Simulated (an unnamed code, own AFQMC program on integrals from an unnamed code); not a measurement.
# F+ (triplet): quantum Monte Carlo beside coupled cluster, aug-cc-pVTZ, part 2 of 2

unnamed code, Gaussian basis, and an in-house AFQMC program on its integrals; all values are calculated; aug-cc-pVTZ, frozen cores. The steps go on from the part before.

## 9. CCSD(T) on UHF

in.yaml

```yaml
crystal:
  periodic: [false, false, false]
  atoms:
    - {symbol: F, position_ang: [0.000000, 0.000000, 0.000000]}
basis:
  gaussian: {orbitals: aug-cc-pVTZ}
total_charge: 1
magnetization: {spin_polarized: true, initial_magnetization: 2}
correlation: {method: ccsd_t, electrons: outside_noble_gas, hamiltonian_folder: ham}
```

Launch:

```
dft run in.yaml --threads 1 --pin off --events-out ev --progress --plain --max-ram 24576MiB --backend cuda --devices 0, --max-vram 18GiB
```

Standard output (excerpt; [...] marks lines left out):

```text
Functional definition: HF
  name "HF"
  cite "Fock, Z. Phys. 61, 126 (1930) doi:10.1007/BF01340294"
  parent pbe
[...]
288 factors; integrals over basis functions are off by at most 1.9e-4 eV
[...]
mean field -2689.32517359 eV, -98.8308772394 hartree, gradient 1.8e-6 eV, S^2 2.005286; 4 other end points of the search recorded, 0 dependent functions left out
1 core orbitals not correlated: weight in the atoms' cores, before any rotation towards them, 1.000 or more for the frozen orbitals, at most 0.000 for the correlated occupied ones
reference -2689.32517359 eV, -98.8308772394 hartree; 4, 2 occupied and 41, 43 virtual orbitals, 288 factors
second order -3.94594074 eV of doubles, -0.00000000 eV of singles
cycle   1  -4.27887575 eV  change   -3.3e-1 eV  update   2.2e-2
[...]
cycle   8  -4.36164623 eV  change    6.3e-7 eV  update   2.4e-6
perturbative correction -0.05987678 eV, -0.0022004311 hartree
Total energy: -2693.74669661 eV, -98.9933652132 hartree
```

Wall time 4.6 s (1 × NVIDIA H100 80GB HBM3 with 1 thread of AMD EPYC 7R13 (Zen 3), shared host).

From the report: ⟨S²⟩ of the determinant 2.005 (pure triplet: 2.00); correlation -4.4215 eV; T1 0.004; largest double amplitude 0.03.

This run also writes the integrals to the folder ham.

## 10. Full CI

in.yaml

```yaml
hamiltonian:
  integrals:
    folder: ../ham
correlation: {method: fci}
```

Launched as before.

Standard output:

```text
Functional definition: HF
  name "HF"
  cite "Fock, Z. Phys. 61, 126 (1930) doi:10.1007/BF01340294"
  parent pbe
  exchange = exact_x
  correlation = 0
reference -2689.32517359 eV, -98.8308772394 hartree; 4, 2 occupied and 41, 43 virtual orbitals, 288 factors
state -2693.75284122 eV, -98.9935910237 hartree
Total energy: -2693.75284122 eV, -98.9935910237 hartree
```

It took 69 s on 1 × NVIDIA H100 80GB HBM3 with 1 thread of AMD EPYC 7R13 (Zen 3), shared host.

From the report: 18,441,919 determinants.

## 11. CCSDT(Q) on UHF

in.yaml

```yaml
crystal:
  periodic: [false, false, false]
  atoms:
    - {symbol: F, position_ang: [0.000000, 0.000000, 0.000000]}
basis:
  gaussian: {orbitals: aug-cc-pVTZ}
total_charge: 1
magnetization: {spin_polarized: true, initial_magnetization: 2}
correlation: {method: ccsdt_q, electrons: outside_noble_gas}
```

The command is unchanged.

Standard output (excerpt; [...] marks lines left out):

```text
Functional definition: HF
  name "HF"
  cite "Fock, Z. Phys. 61, 126 (1930) doi:10.1007/BF01340294"
  parent pbe
[...]
448 factors; integrals over basis functions are off by at most 3.1e-8 eV
[...]
mean field -2689.32517418 eV, -98.8308772612 hartree, gradient 2.2e-6 eV, S^2 2.005286; 4 other end points of the search recorded, 0 dependent functions left out
1 core orbitals not correlated: weight in the atoms' cores, before any rotation towards them, 1.000 or more for the frozen orbitals, at most 0.000 for the correlated occupied ones
reference -2689.32517418 eV, -98.8308772612 hartree; 4, 2 occupied and 41, 43 virtual orbitals, 448 factors
second order -3.94595344 eV of doubles, -0.00000000 eV of singles
cycle   1  -4.27888640 eV  change   -3.3e-1 eV  update   2.5e-2
[...]
cycle  12  -4.42701606 eV  change   -3.5e-7 eV  update   9.5e-8
perturbative correction -0.00067603 eV, -0.0000248437 hartree
Total energy: -2693.75286627 eV, -98.9935919443 hartree
```

Wall time 3.9 s (1 × NVIDIA H100 80GB HBM3 with 1 thread of AMD EPYC 7R13 (Zen 3), shared host).

From the report: ⟨S²⟩ of the determinant 2.005 (pure triplet: 2.00); correlation -4.4277 eV; T1 0.004; largest double amplitude 0.03.

## 12. CCSD(T) on UHF

in.yaml

```yaml
crystal:
  periodic: [false, false, false]
  atoms:
    - {symbol: F, position_ang: [0.000000, 0.000000, 0.000000]}
basis:
  gaussian: {orbitals: "def2-TZVPPD.json"}
total_charge: 1
magnetization: {spin_polarized: true, initial_magnetization: 2}
correlation: {method: ccsd_t, electrons: outside_noble_gas}
```

The command is unchanged.

Standard output (excerpt; [...] marks lines left out):

```text
Functional definition: HF
  name "HF"
  cite "Fock, Z. Phys. 61, 126 (1930) doi:10.1007/BF01340294"
  parent pbe
[...]
257 factors; integrals over basis functions are off by at most 1.5e-4 eV
[...]
mean field -2689.48111365 eV, -98.8366079308 hartree, gradient 3.0e-6 eV, S^2 2.005162; 4 other end points of the search recorded, 0 dependent functions left out
1 core orbitals not correlated: weight in the atoms' cores, before any rotation towards them, 1.000 or more for the frozen orbitals, at most 0.000 for the correlated occupied ones
reference -2689.48111365 eV, -98.8366079308 hartree; 4, 2 occupied and 35, 37 virtual orbitals, 257 factors
second order -3.84047140 eV of doubles, -0.00000000 eV of singles
cycle   1  -4.18797643 eV  change   -3.5e-1 eV  update   2.1e-2
[...]
cycle   8  -4.27013168 eV  change    1.4e-6 eV  update   2.6e-6
perturbative correction -0.05326296 eV, -0.0019573778 hartree
Total energy: -2693.80450829 eV, -98.9954897535 hartree
```

Wall time 3.1 s (1 × NVIDIA H100 80GB HBM3 with 1 thread of AMD EPYC 7R13 (Zen 3), shared host).

From the report: ⟨S²⟩ of the determinant 2.005 (pure triplet: 2.00); correlation -4.3234 eV; T1 0.004; largest double amplitude 0.03.

## 13. CCSD(T) on UHF

Changes to in.yaml since step 12:

```diff
@@ -5,3 +5,3 @@
 basis:
-  gaussian: {orbitals: "def2-TZVPPD.json"}
+  gaussian: {orbitals: "def2-QZVPPD.json"}
 total_charge: 1
```

Launched as before.

Standard output (excerpt; [...] marks lines left out):

```text
Functional definition: HF
  name "HF"
  cite "Fock, Z. Phys. 61, 126 (1930) doi:10.1007/BF01340294"
  parent pbe
[...]
391 factors; integrals over basis functions are off by at most 2.0e-4 eV
[...]
mean field -2689.59380561 eV, -98.8407492839 hartree, gradient 1.5e-6 eV, S^2 2.005281; 4 other end points of the search recorded, 0 dependent functions left out
1 core orbitals not correlated: weight in the atoms' cores, before any rotation towards them, 1.000 or more for the frozen orbitals, at most 0.000 for the correlated occupied ones
reference -2689.59380561 eV, -98.8407492839 hartree; 4, 2 occupied and 61, 63 virtual orbitals, 391 factors
second order -4.29239457 eV of doubles, -0.00000000 eV of singles
cycle   1  -4.60615481 eV  change   -3.1e-1 eV  update   2.0e-2
[...]
cycle   8  -4.68449455 eV  change    1.7e-6 eV  update   2.2e-6
perturbative correction -0.06815653 eV, -0.0025047064 hartree
Total energy: -2694.34645669 eV, -99.0154059899 hartree
```

Wall time 2.7 s (1 × NVIDIA H100 80GB HBM3 with 1 thread of AMD EPYC 7R13 (Zen 3), shared host).

From the report: ⟨S²⟩ of the determinant 2.005 (pure triplet: 2.00); correlation -4.7527 eV; T1 0.004; largest double amplitude 0.02.

## 14. Phaseless AFQMC, CISD trial on UHF

It reads the integrals that the CCSD(T) run on this determinant wrote.

Launch:

```
afqmc ham --method phaseless --trial cisd --walkers 4000 --populations 20 --least-time 60 --time-step 0.005 --steps-per-block 50 --equilibration-blocks 28 --max-blocks 4000 --target-error 0.00015 --factor-cut 1e-05 --start spin_pure --seed 5523 --release-times 0.24,0.51,0.99,1.62,2.4 --release-step 0.03 --release-every 3 --taylor-order 6
```

Standard output:

```text
orbitals 45  electrons 4 2  factors 287 of 288
reference energy -98.83087724 Eh
CCSD correlation -0.16028753 Eh in 8 cycles, weight of the determinant in the CISD state 0.9745
energy of the start -98.991118 Eh
 block  time / (1/Eh)  mean weight  energy / Eh
     1     0.250  0.9998  -98.992164
     2     0.500  1.0001  -98.992838
     3     0.750  0.9995  -98.993058
     4     1.000  0.9997  -98.993475
     5     1.250  0.9999  -98.993586
     6     1.500  0.9998  -98.993852
     7     1.750  1.0001  -98.993791
     8     2.000  1.0003  -98.993630
     9     2.250  0.9994  -98.993679
    10     2.500  0.9999  -98.993478
    11     2.750  1.0000  -98.993664
    12     3.000  0.9998  -98.993590
    13     3.250  1.0003  -98.993591
    14     3.500  0.9999  -98.993512
    15     3.750  1.0003  -98.993664
    16     4.000  1.0000  -98.993551
    17     4.250  0.9995  -98.993811
    18     4.500  0.9998  -98.993505
    19     4.750  1.0000  -98.993443
    20     5.000  0.9999  -98.993555
    21     5.250  1.0001  -98.993516
    22     5.500  0.9995  -98.993605
    23     5.750  0.9999  -98.993503
    24     6.000  1.0000  -98.993432
    25     6.250  0.9998  -98.993671
    26     6.500  1.0001  -98.993481
    27     6.750  0.9998  -98.993486
    28     7.000  0.9998  -98.993460
    29     7.250  1.0001  -98.993589
    30     7.500  0.9998  -98.993795
    31     7.750  1.0000  -98.993392
    32     8.000  1.0001  -98.993397
    33     8.250  0.9995  -98.993207
    34     8.500  1.0001  -98.993418
    35     8.750  1.0001  -98.993424
    36     9.000  0.9997  -98.993774
    37     9.250  0.9997  -98.993589
    38     9.500  0.9999  -98.993540
    39     9.750  1.0002  -98.993480
    40    10.000  0.9996  -98.993459
    41    10.250  1.0001  -98.993689
    42    10.500  0.9999  -98.993492
    43    10.750  1.0000  -98.993404
    44    11.000  0.9993  -98.993589
    45    11.250  0.9997  -98.993451
    46    11.500  0.9998  -98.993488
    47    11.750  0.9997  -98.993588
    48    12.000  0.9995  -98.993465
    49    12.250  0.9997  -98.993398
    50    12.500  1.0000  -98.993294
    51    12.750  0.9996  -98.993461
    52    13.000  1.0004  -98.993595
    53    13.250  0.9996  -98.993575
    54    13.500  1.0003  -98.993497
    55    13.750  0.9998  -98.993255
    56    14.000  0.9998  -98.993517
    57    14.250  1.0000  -98.993439
    58    14.500  1.0000  -98.993507
    59    14.750  1.0001  -98.993332
    60    15.000  1.0002  -98.993494
    61    15.250  0.9996  -98.993431
    62    15.500  0.9998  -98.993679
    63    15.750  1.0000  -98.993606
    64    16.000  1.0002  -98.993466
    65    16.250  0.9997  -98.993505
    66    16.500  0.9995  -98.993490
    67    16.750  0.9996  -98.993303
    68    17.000  0.9999  -98.993387
    69    17.250  0.9998  -98.993355
    70    17.500  0.9995  -98.993269
    71    17.750  1.0001  -98.993325
    72    18.000  1.0000  -98.993483
    73    18.250  0.9999  -98.993569
    74    18.500  0.9999  -98.993507
    75    18.750  0.9999  -98.993539
    76    19.000  1.0004  -98.993587
    77    19.250  1.0002  -98.993374
    78    19.500  0.9999  -98.993226
error from the spread of 20 populations
released: time / (1/Eh)  energy / Eh  error  mean overlap
  0.24  -98.993534  0.000026  0.9976
  0.51  -98.993567  0.000032  0.9903
  0.99  -98.993585  0.000017  0.9832
  1.62  -98.993604  0.000035  0.9745
  2.40  -98.993046  0.000545  0.9739
energy -98.993474 +/- 0.000019 Eh
```

Hardware: 1 × NVIDIA H100 80GB HBM3 with 2 threads of AMD EPYC 7R13 (Zen 3), shared host.

Energy -2693.7497 ± 0.0005 eV. Caveats: constraint bias not in the error.

## 15. AFQMC on the ladder


On the UHF determinant, counted from CCSDT(Q) (a yardstick, not exact):

| level | energy (eV) | from CCSDT(Q) (kcal/mol) | statistical error (kcal/mol) |
| --- | --- | --- | --- |
| HF | -2689.3252 | +102.11 |  |
| MP2 | -2693.2711 | +11.11 |  |
| CCSD | -2693.6868 | +1.52 |  |
| CCSD(T) | -2693.7467 | +0.14 |  |
| CCSDT(Q) | -2693.7529 | 0.00 |  |
| Phaseless AFQMC, CISD trial, step 0.005, 4000 walkers | -2693.7497 | +0.07 | 0.01 |

The functionals' totals stand on their own zeros and serve differences with other points: PBE -2694.367 eV; r2SCAN -2696.059 eV; PBE0 -2694.749 eV; B3LYP -2697.035 eV; wB97M-V -2696.657 eV; B2PLYP -2695.946 eV.

## 16. Results

The summary covers parts 1 to 2.

| quantity | value |
| --- | --- |
| CCSD(T) on UHF from CCSDT(Q) | +0.14 kcal/mol |
| Phaseless AFQMC, CISD trial on UHF from CCSDT(Q) | +0.07 ± 0.01 kcal/mol |

On UHF the phaseless walk with the CISD trial lies +0.07 kcal/mol from CCSDT(Q), 6 times its error bar. Error bars are statistical and leave out the constraint, the time step and what remains of the start.
